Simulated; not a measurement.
**C2H2AlCl: one molecule under many settings**

How do the results and run time of C2H2AlCl respond when the settings are drawn wide?

Method: the settings change from run to run; program: unnamed code, Gaussian basis.

**1. The geometry**

The structure was relaxed beforehand with PBE0-D4 in a triple-zeta def2 set.

SMILES `Cl[C]1=[CH][AlH]1`, 6 atoms, charge 0, spin multiplicity 1.

Atoms are counted from 1 here; the program's logs count them from 0.

Bond lengths: Cl1–C2 1.720 Å, C2–C3 1.359 Å, C2–Al4 1.856 Å, C3–Al4 1.863 Å, C3–H5 1.087 Å, Al4–H6 1.569 Å. Angles: Cl1–C2–C3 128.2°, Cl1–C2–Al4 163.0°, C3–C2–Al4 68.9°, C2–C3–Al4 68.3°, C2–C3–H5 128.8°, Al4–C3–H5 162.9°, C2–Al4–C3 42.9°, C2–Al4–H6 158.7°, C3–Al4–H6 158.4°.

**2. r2SCAN0/6-31G***

Options: high accuracy.

Input file in.yaml:

```yaml
crystal:
  periodic: [false, false, false]
  atoms:
    - {symbol: Cl, position_ang: [-0.623366, -2.402426, 0.113798]}
    - {symbol: C, position_ang: [-0.311695, -0.714373, 0.004562]}
    - {symbol: C, position_ang: [0.874354, -0.067893, 0.150789]}
    - {symbol: Al, position_ang: [-0.516887, 1.117898, -0.209815]}
    - {symbol: H, position_ang: [1.855312, -0.485027, 0.364290]}
    - {symbol: H, position_ang: [-1.235617, 2.487821, -0.469823]}
basis:
  gaussian: {orbitals: "6-31G*"}
hamiltonian: {xc: {name: r2SCAN0}}
accuracy: high
```

Run with:

```
$ dft run in.yaml --threads 2 --pin off --events-out ev --progress --plain --max-ram 4352MiB
```

The log of the run:

```text
Functional definition: r2SCAN0
  name "r2SCAN0"
  cite "Bursch, Neugebauer, Ehlert & Grimme, J. Chem. Phys. 156, 134105 (2022) doi:10.1063/5.0086040"
  cite "Furness, Kaplan, Ning, Perdew & Sun, J. Phys. Chem. Lett. 11, 8208 (2020) doi:10.1021/acs.jpclett.0c02405"
  cite "Furness, Kaplan, Ning, Perdew & Sun, J. Phys. Chem. Lett. 11, 9248 (2020) doi:10.1021/acs.jpclett.0c03077"
  parent r2scan
  parameter a = 0.25
  parameter k0 = 0.174
  parameter k1 = 0.065
  parameter a1 = 4.9479
  exchange = (1 - a)*r2scan_x(k0 = k0, k1 = k1, a1 = a1) + a*exact_x
  correlation = r2scan_c
1516 factors; integrals over basis functions are off by at most 3.9e-9 eV
mean field evaluation 1: about -21215.0077 eV, gradient 4.2e1 eV
mean field evaluation 2: about -21207.9749 eV, gradient 6.2e1 eV
mean field evaluation 4: about -21219.5936 eV, gradient 3.3e0 eV
mean field evaluation 8: about -21219.7017 eV, gradient 8.4e-2 eV
mean field evaluation 16: about -21219.7017 eV, gradient 5.5e-6 eV
mean field -21219.70173181 eV, -779.8096554134 hartree, gradient 7.2e-8 eV, S^2 0.000000; 0 other end points of the search recorded, 0 dependent functions left out
reference -21219.70173250 eV, -779.8096554389 hartree; 22, 22 occupied and 50, 50 virtual orbitals, 1516 factors
Total energy: -21219.70173250 eV, -779.8096554389 hartree
```

Run time: 6.5 s. Hardware: 2 threads of Arm Neoverse V1, shared host.

**3. r2SCAN0/def2-SVP**

Set apart from the defaults: charge +1, multiplicity 2, atoms shaken by 0.03 Å.

Input file in.yaml:

```yaml
crystal:
  periodic: [false, false, false]
  atoms:
    - {symbol: Cl, position_ang: [-0.591571, -2.384053, 0.060249]}
    - {symbol: C, position_ang: [-0.263255, -0.726714, 0.007530]}
    - {symbol: C, position_ang: [0.864807, -0.050231, 0.093132]}
    - {symbol: Al, position_ang: [-0.540522, 1.083252, -0.197847]}
    - {symbol: H, position_ang: [1.892133, -0.494246, 0.423376]}
    - {symbol: H, position_ang: [-1.210168, 2.501583, -0.463449]}
basis:
  gaussian: {orbitals: def2-SVP}
total_charge: 1
magnetization: {spin_polarized: true, initial_magnetization: 1}
hamiltonian: {xc: {name: r2SCAN0}}
output: {forces: true}
```

Launched as before.

The log of the run (excerpt; [...] marks lines left out):

```text
Functional definition: r2SCAN0
  name "r2SCAN0"
  cite "Bursch, Neugebauer, Ehlert & Grimme, J. Chem. Phys. 156, 134105 (2022) doi:10.1063/5.0086040"
  cite "Furness, Kaplan, Ning, Perdew & Sun, J. Phys. Chem. Lett. 11, 8208 (2020) doi:10.1021/acs.jpclett.0c02405"
  cite "Furness, Kaplan, Ning, Perdew & Sun, J. Phys. Chem. Lett. 11, 9248 (2020) doi:10.1021/acs.jpclett.0c03077"
  parent r2scan
[...]
713 factors; integrals over basis functions are off by at most 9.8e-4 eV
[...]
mean field -21203.82566633 eV, -779.2262207683 hartree, gradient 4.1e-5 eV, S^2 0.757936; 4 other end points of the search recorded, 0 dependent functions left out
[...]
reference -21203.82567517 eV, -779.2262210932 hartree; 22, 21 occupied and 52, 53 virtual orbitals, 713 factors
Total energy: -21203.82567517 eV, -779.2262210932 hartree
Atom 0 at    -0.591571    -2.384053     0.060249 Å, force    -0.808306     0.917032    -0.197211 eV/Å
Atom 1 at    -0.263255    -0.726714     0.007530 Å, force     2.143433    -4.261592     0.639464 eV/Å
Atom 2 at     0.864807    -0.050231     0.093132 Å, force     1.346989    -1.604200     0.661338 eV/Å
Atom 3 at    -0.540522     1.083252    -0.197847 Å, force    -1.198762     4.466188    -0.632076 eV/Å
Atom 4 at     1.892133    -0.494246     0.423376 Å, force    -1.535618     1.192295    -0.572745 eV/Å
Atom 5 at    -1.210168     2.501583    -0.463449 Å, force     0.052264    -0.709723     0.101229 eV/Å
Dipole moment:     0.042874     0.795929    -0.019466 e Å
```

Run time: 7.5 s. Hardware: 2 threads of Arm Neoverse V1, shared host.

Largest force 4.813 eV/Å, ⟨S²⟩ 0.758.

**4. revPBE/ANO-RCC-VTZP**

Options: density fitting with def2-universal-jkfit, a grid of angular degree 11, the search for lower states set to light.

Input file in.yaml:

```yaml
crystal:
  periodic: [false, false, false]
  atoms:
    - {symbol: Cl, position_ang: [-0.623366, -2.402426, 0.113798]}
    - {symbol: C, position_ang: [-0.311695, -0.714373, 0.004562]}
    - {symbol: C, position_ang: [0.874354, -0.067893, 0.150789]}
    - {symbol: Al, position_ang: [-0.516887, 1.117898, -0.209815]}
    - {symbol: H, position_ang: [1.855312, -0.485027, 0.364290]}
    - {symbol: H, position_ang: [-1.235617, 2.487821, -0.469823]}
basis:
  gaussian: {orbitals: ANO-RCC-VTZP, fitting: {mean_field: def2-universal-jkfit}, final_grid: {core_spheres: 5, valence_spheres: 4, degree: 11}}
hamiltonian: {xc: {name: revPBE}}
scf: {lower_state_search: light}
output: {forces: true}
```

The command is unchanged.

The log of the run (excerpt; [...] marks lines left out):

```text
Functional definition: revPBE
  name "revPBE"
  cite "Zhang & Yang, Phys. Rev. Lett. 80, 890 (1998) doi:10.1103/PhysRevLett.80.890"
  cite "Perdew, Burke & Ernzerhof, Phys. Rev. Lett. 77, 3865 (1996) doi:10.1103/PhysRevLett.77.3865"
[...]
442 factors; integrals over basis functions are off by at most 9.9e-1 eV
[...]
mean field -21273.14602213 eV, -781.7736968569 hartree, gradient 1.4e-5 eV, S^2 0.000000; 0 other end points of the search recorded, 0 dependent functions left out
[...]
reference -21273.14611383 eV, -781.7737002270 hartree; 22, 22 occupied and 134, 134 virtual orbitals, 442 factors
Total energy: -21273.14611383 eV, -781.7737002270 hartree
Relativity: scalar
Atom 0 at    -0.623366    -2.402426     0.113798 Å, force    -0.115287    -0.634193     0.041339 eV/Å
Atom 1 at    -0.311695    -0.714373     0.004562 Å, force    -0.394355    -0.253205    -0.044837 eV/Å
Atom 2 at     0.874354    -0.067893     0.150789 Å, force     0.488175     0.265659     0.060193 eV/Å
Atom 3 at    -0.516887     1.117898    -0.209815 Å, force    -0.147993     0.547882    -0.079443 eV/Å
Atom 4 at     1.855312    -0.485027     0.364290 Å, force     0.242728    -0.087996     0.051376 eV/Å
Atom 5 at    -1.235617     2.487821    -0.469823 Å, force    -0.073267     0.161853    -0.028628 eV/Å
Dipole moment:    -0.000195     0.485173    -0.047208 e Å
```

Run time: 2.3 s. Hardware: 2 threads of Arm Neoverse V1, shared host.

Largest force 0.646 eV/Å, dipole 2.34 D.

**5. B2GP-PLYP/STO-3G**

This run has charge +1, multiplicity 2.

Edit in.yaml of step 4 so:

```diff
@@ -10,5 +10,6 @@
 basis:
-  gaussian: {orbitals: ANO-RCC-VTZP, fitting: {mean_field: def2-universal-jkfit}, final_grid: {core_spheres: 5, valence_spheres: 4, degree: 11}}
-hamiltonian: {xc: {name: revPBE}}
-scf: {lower_state_search: light}
+  gaussian: {orbitals: STO-3G}
+total_charge: 1
+magnetization: {spin_polarized: true, initial_magnetization: 1}
+hamiltonian: {xc: {name: B2GP-PLYP}}
 output: {forces: true}
```

Launched as before.

The log of the run (excerpt; [...] marks lines left out):

```text
Functional definition: B2GP-PLYP
  name "B2GP-PLYP"
  cite "Karton, Tarnopolsky, Lamère, Schatz & Martin, J. Phys. Chem. A 112, 12868 (2008) doi:10.1021/jp801805p"
  cite "Becke, Phys. Rev. A 38, 3098 (1988) doi:10.1103/PhysRevA.38.3098"
  cite "Lee, Yang & Parr, Phys. Rev. B 37, 785 (1988) doi:10.1103/PhysRevB.37.785"
[...]
354 factors; integrals over basis functions are off by at most 8.0e-5 eV
[...]
mean field -20958.80150833 eV, -770.2217490453 hartree, gradient 4.2e-7 eV, S^2 0.765444; 4 other end points of the search recorded, 0 dependent functions left out
12 core orbitals not correlated: weight in the atoms' cores, before any rotation towards them, 0.999 or more for the frozen orbitals, at most 0.000 for the correlated occupied ones
reference -20958.80159350 eV, -770.2217521752 hartree; 10, 9 occupied and 8, 9 virtual orbitals, 354 factors
second order -5.80761008 eV of doubles, -0.00000000 eV of singles
[...]
Total energy: -20960.89233313 eV, -770.2985854394 hartree
Atom 0 at    -0.623366    -2.402426     0.113798 Å, force    -1.407600    -1.396256    -0.112451 eV/Å
Atom 1 at    -0.311695    -0.714373     0.004562 Å, force     4.197480    -0.011173     0.741376 eV/Å
Atom 2 at     0.874354    -0.067893     0.150789 Å, force    -3.306576    -1.576025    -0.430079 eV/Å
Atom 3 at    -0.516887     1.117898    -0.209815 Å, force    -1.265296     4.059292    -0.617950 eV/Å
Atom 4 at     1.855312    -0.485027     0.364290 Å, force     1.069424     0.556519     0.134626 eV/Å
Atom 5 at    -1.235617     2.487821    -0.469823 Å, force     0.712568    -1.632356     0.284478 eV/Å
Dipole moment:     0.039311     1.295714    -0.119079 e Å
```

Wall time 3.7 s (2 threads of Arm Neoverse V1, shared host).

Largest force 4.297 eV/Å, ⟨S²⟩ 0.765.

**6. CAM-B3LYP/cc-pVTZ-DK**

This run has multiplicity 3.

Edit in.yaml of step 5 so:

```diff
@@ -10,6 +10,4 @@
 basis:
-  gaussian: {orbitals: STO-3G}
-total_charge: 1
-magnetization: {spin_polarized: true, initial_magnetization: 1}
-hamiltonian: {xc: {name: B2GP-PLYP}}
-output: {forces: true}
+  gaussian: {orbitals: cc-pVTZ-DK}
+magnetization: {spin_polarized: true, initial_magnetization: 2}
+hamiltonian: {xc: {name: CAM-B3LYP}}
```

The command is unchanged.

The log of the run (excerpt; [...] marks lines left out):

```text
Functional definition: CAM-B3LYP
  name "CAM-B3LYP"
  cite "Yanai, Tew & Handy, Chem. Phys. Lett. 393, 51 (2004) doi:10.1016/j.cplett.2004.06.011"
  cite "Iikura, Tsuneda, Yanai & Hirao, J. Chem. Phys. 115, 3540 (2001) doi:10.1063/1.1383587"
  cite "Becke, Phys. Rev. A 38, 3098 (1988) doi:10.1103/PhysRevA.38.3098"
  cite "Lee, Yang & Parr, Phys. Rev. B 37, 785 (1988) doi:10.1103/PhysRevB.37.785"
  cite "Vosko, Wilk & Nusair, Can. J. Phys. 58, 1200 (1980) doi:10.1139/p80-159"
[...]
  # Exact exchange under (alpha + beta erf(omega r))/r, Becke's under what is left of 1/r.
[...]
1024 factors; their error is unknown
237 factors; integrals over basis functions are off by at most 2.7e-5 eV
[...]
mean field -21271.56156024 eV, -781.7154689567 hartree, gradient 9.6e-6 eV, S^2 2.020877; 6 other end points of the search recorded, 0 dependent functions left out
reference -21271.56168459 eV, -781.7154735263 hartree; 23, 21 occupied and 133, 135 virtual orbitals, 1024 factors
Total energy: -21271.56168459 eV, -781.7154735263 hartree
Relativity: scalar
```

It took 24 s on 2 threads of Arm Neoverse V1, shared host; peak memory 0.63 GiB.

⟨S²⟩ 2.021.

**7. revPBE0/aug-pcseg-2**

Edit in.yaml of step 6 so:

```diff
@@ -10,4 +10,3 @@
 basis:
-  gaussian: {orbitals: cc-pVTZ-DK}
-magnetization: {spin_polarized: true, initial_magnetization: 2}
-hamiltonian: {xc: {name: CAM-B3LYP}}
+  gaussian: {orbitals: aug-pcseg-2}
+hamiltonian: {xc: {name: revPBE0}}
```

Launched as before.

The log of the run (excerpt; [...] marks lines left out):

```text
Functional definition: revPBE0
  name "revPBE0"
  cite "Zhang & Yang, Phys. Rev. Lett. 80, 890 (1998) doi:10.1103/PhysRevLett.80.890"
  cite "Adamo & Barone, J. Chem. Phys. 110, 6158 (1999) doi:10.1063/1.478522"
  cite "Perdew, Burke & Ernzerhof, Phys. Rev. Lett. 77, 3865 (1996) doi:10.1103/PhysRevLett.77.3865"
[...]
1205 factors; their error is unknown
[...]
mean field -21221.26739631 eV, -779.8671925229 hartree, gradient 6.2e-5 eV, S^2 0.000000; 0 other end points of the search recorded, 0 dependent functions left out
reference -21221.26745328 eV, -779.8671946165 hartree; 22, 22 occupied and 216, 216 virtual orbitals, 1205 factors
Total energy: -21221.26745328 eV, -779.8671946165 hartree
```

Wall time 4.9 s (2 threads of Arm Neoverse V1, shared host).

**8. r2SCAN/aug-pcseg-2**

This run has atoms shaken by 0.03 Å, D3(BJ) with three-body dispersion.

Input file in.yaml:

```yaml
crystal:
  periodic: [false, false, false]
  atoms:
    - {symbol: Cl, position_ang: [-0.627087, -2.368714, 0.099033]}
    - {symbol: C, position_ang: [-0.277413, -0.749431, 0.001660]}
    - {symbol: C, position_ang: [0.857797, -0.077720, 0.142399]}
    - {symbol: Al, position_ang: [-0.552495, 1.127030, -0.189447]}
    - {symbol: H, position_ang: [1.889382, -0.492593, 0.375109]}
    - {symbol: H, position_ang: [-1.223785, 2.516590, -0.461153]}
basis:
  gaussian: {orbitals: aug-pcseg-2}
hamiltonian: {xc: {name: r2SCAN}, dispersion: d3bjatm}
output: {forces: true}
```

Same command.

The log of the run (excerpt; [...] marks lines left out):

```text
Functional definition: r2SCAN
  name "r2SCAN"
  cite "Furness, Kaplan, Ning, Perdew & Sun, J. Phys. Chem. Lett. 11, 8208 (2020) doi:10.1021/acs.jpclett.0c02405"
  cite "Furness, Kaplan, Ning, Perdew & Sun, J. Phys. Chem. Lett. 11, 9248 (2020) doi:10.1021/acs.jpclett.0c03077"
  parent r2scan
[...]
1157 factors; their error is unknown
[...]
mean field -21222.60712131 eV, -779.9164265085 hartree, gradient 8.4e-5 eV, S^2 0.000000; 0 other end points of the search recorded, 0 dependent functions left out
[...]
reference -21222.60714358 eV, -779.9164273268 hartree; 22, 22 occupied and 216, 216 virtual orbitals, 1157 factors
Total energy: -21222.64189322 eV, -779.9177043524 hartree
Atom 0 at    -0.627087    -2.368714     0.099033 Å, force    -0.232268    -1.760453     0.107140 eV/Å
Atom 1 at    -0.277413    -0.749431     0.001660 Å, force    -1.622487     1.628995    -0.379695 eV/Å
Atom 2 at     0.857797    -0.077720     0.142399 Å, force     2.686563     0.511925     0.506530 eV/Å
Atom 3 at    -0.552495     1.127030    -0.189447 Å, force     0.385086    -0.873045     0.038246 eV/Å
Atom 4 at     1.889382    -0.492593     0.375109 Å, force    -1.192251     0.496562    -0.300851 eV/Å
Atom 5 at    -1.223785     2.516590    -0.461153 Å, force    -0.024643    -0.003983     0.028630 eV/Å
Dipole moment:    -0.061545     0.465730    -0.027981 e Å
```

Run time: 9 s. Hardware: 2 threads of Arm Neoverse V1, shared host.

Largest force 2.781 eV/Å, dipole 2.26 D.

**9. r2SCAN0/def2-TZVPD**

Set apart from the defaults: coordinates scaled by 1.25, finite nuclei, D3(BJ) with three-body dispersion.

Input file in.yaml:

```yaml
crystal:
  periodic: [false, false, false]
  atoms:
    - {symbol: Cl, position_ang: [-0.779207, -3.003033, 0.142248]}
    - {symbol: C, position_ang: [-0.389618, -0.892966, 0.005703]}
    - {symbol: C, position_ang: [1.092942, -0.084867, 0.188486]}
    - {symbol: Al, position_ang: [-0.646109, 1.397373, -0.262269]}
    - {symbol: H, position_ang: [2.319140, -0.606284, 0.455362]}
    - {symbol: H, position_ang: [-1.544521, 3.109776, -0.587279]}
basis:
  gaussian: {orbitals: def2-TZVPD, nuclear_model: gaussian}
hamiltonian: {xc: {name: r2SCAN0}, dispersion: d3bjatm}
output: {forces: true}
```

Same command.

The log of the run (excerpt; [...] marks lines left out):

```text
Functional definition: r2SCAN0
  name "r2SCAN0"
  cite "Bursch, Neugebauer, Ehlert & Grimme, J. Chem. Phys. 156, 134105 (2022) doi:10.1063/5.0086040"
  cite "Furness, Kaplan, Ning, Perdew & Sun, J. Phys. Chem. Lett. 11, 8208 (2020) doi:10.1021/acs.jpclett.0c02405"
  cite "Furness, Kaplan, Ning, Perdew & Sun, J. Phys. Chem. Lett. 11, 9248 (2020) doi:10.1021/acs.jpclett.0c03077"
  parent r2scan
[...]
1052 factors; their error is unknown
[...]
mean field -21215.65613342 eV, -779.6609824148 hartree, gradient 6.1e-5 eV, S^2 0.000000; 0 other end points of the search recorded, 0 dependent functions left out
[...]
reference -21215.65615080 eV, -779.6609830538 hartree; 22, 22 occupied and 159, 159 virtual orbitals, 1052 factors
Total energy: -21215.70182745 eV, -779.6626616396 hartree
Atom 0 at    -0.779207    -3.003033     0.142248 Å, force     0.711861     3.159235    -0.181780 eV/Å
Atom 1 at    -0.389618    -0.892966     0.005703 Å, force     5.052333     3.252230     0.574473 eV/Å
Atom 2 at     1.092942    -0.084867     0.188486 Å, force    -4.257301    -3.553285    -0.405056 eV/Å
Atom 3 at    -0.646109     1.397373    -0.262269 Å, force     1.243479    -2.298649     0.442647 eV/Å
Atom 4 at     2.319140    -0.606284     0.455362 Å, force    -3.983342     1.801887    -0.877446 eV/Å
Atom 5 at    -1.544521     3.109776    -0.587279 Å, force     1.232969    -2.361417     0.447163 eV/Å
Dipole moment:     0.043644     1.220809    -0.111031 e Å
```

Wall time 6.5 s (2 threads of Arm Neoverse V1, shared host).

Largest force 6.036 eV/Å, dipole 5.89 D.

**10. All runs side by side**

```
               level  charge  multiplicity  geometry  functions  energy (eV)   time
      r2SCAN0/6-31G*       0             1   relaxed         72   -21219.702  6.5 s
    r2SCAN0/def2-SVP       1             2    shaken         74   -21203.826  7.5 s
 revPBE/ANO-RCC-VTZP       0             1   relaxed        156   -21273.146  2.3 s
    B2GP-PLYP/STO-3G       1             2   relaxed         30   -20960.892  3.7 s
CAM-B3LYP/cc-pVTZ-DK       0             3   relaxed        156   -21271.562   24 s
 revPBE0/aug-pcseg-2       0             1   relaxed        238   -21221.267  4.9 s
  r2SCAN/aug-pcseg-2       0             1    shaken        238   -21222.642    9 s
  r2SCAN0/def2-TZVPD       0             1    scaled        181   -21215.702  6.5 s
```

**11. What came out**

| quantity | value |
| --- | --- |
| runs | 8 |
| quickest | revPBE/ANO-RCC-VTZP, 2.3 s |
| slowest | CAM-B3LYP/cc-pVTZ-DK, 24 s |
| spread of total energies, same state and geometry | 53.4 eV |

In words: CAM-B3LYP/cc-pVTZ-DK took 10 times as long as revPBE/ANO-RCC-VTZP. The jobs differ in tasks and options as well as level. Total energies at one charge and spin differ by 53 eV between levels, so only differences within one level mean anything. Some of these runs are scalar-relativistic and others not, which shifts the totals of all-electron atoms past neon by eV; core potentials, where a basis has them, take the core out of the total altogether. At the PBE0-D4/def2-TZVP geometry and in the same state, runs without warnings or point charges leave forces up to 0.65 eV/Å (revPBE/ANO-RCC-VTZP), against 6.0 eV/Å where the atoms were moved.
